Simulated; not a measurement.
The system is CrN.

```
Cr N
1.0
     1.50458    0.86867    2.28013
    -1.50458    0.86867    2.28013
     0.00000   -1.73733    2.28013
Cr N
1 1
Direct
  0.00000 0.00000 0.00000
  0.50000 0.50000 0.50000
```

The cell is a database's computed one.

| Quantity | Value |
| --- | --- |
| Program | unnamed code |
| Task | relaxation of cell and atoms |
| Functional | PBE |
| Dispersion | D4 |
| Potentials or basis | built-in PAW |
| Cutoff | 420 eV (not typed: the program's choice for these potentials) |
| k mesh | 11 × 11 × 11 |
| Occupations | fermi-dirac, width 0.05 eV |
| Spin | collinear spin, ferromagnetic start |
| Starting moments | [3.0, 0.0] μB |

At the start: volume 8.94 Å³/atom.

Question: Where does the relaxation end?

Answer: It ends after 8 steps and the volume is 8.61 Å³/atom (-3.7 %); space group Fm-3m (No. 225, to 0.05 Å); moment 2.32 μB per cell.

Step by step:
```csv
step,energy change (eV),largest force (eV/Å),volume (Å³)
1,0.0000,0.0000,17.88
2,-0.0533,0.0000,17.53
3,-0.0603,0.0000,17.21
4,-0.0602,0.0000,17.23
5,-0.0602,0.0000,17.23
6,-0.0593,0.0000,17.23
7,-0.0594,0.0000,17.22
8,-0.0594,0.0000,17.22
```

Final structure:
```yaml
crystal:
  lattice:
    - [1.44952, 0.83688, 2.36640]
    - [-1.44952, 0.83688, 2.36640]
    - [0.00000, -1.67376, 2.36640]
  atoms:
    - { symbol: Cr, position: [0.00000, 0.00000, 0.00000] }
    - { symbol: N, position: [0.50000, 0.50000, 0.50000] }
```

Caveat: the plane-wave basis is chosen anew once the cell has moved, so the energies of steps on either side of that aren't comparable; the pressure holds a Pulay correction of +0.6 GPa for the finite cutoff; a cell with one magnetic atom can't hold antiferromagnetic order, which such compounds often take; pairwise dispersion overbinds metals, which lowers pressure and volume.

Cost: the PBE+D4 cell relaxation behind this (2 atoms in its input) took 1.7 min on 2 threads of Intel Xeon at 2.5 GHz (Skylake/Cascade Lake), with a peak memory of 0.41 GiB. Launch command: `dft run input.yaml --threads 2 --pin off --max-ram 5632MiB --backend cpu --events-out ev --progress --plain --runs-dir out`. The host was shared with other jobs. The program was a development build.
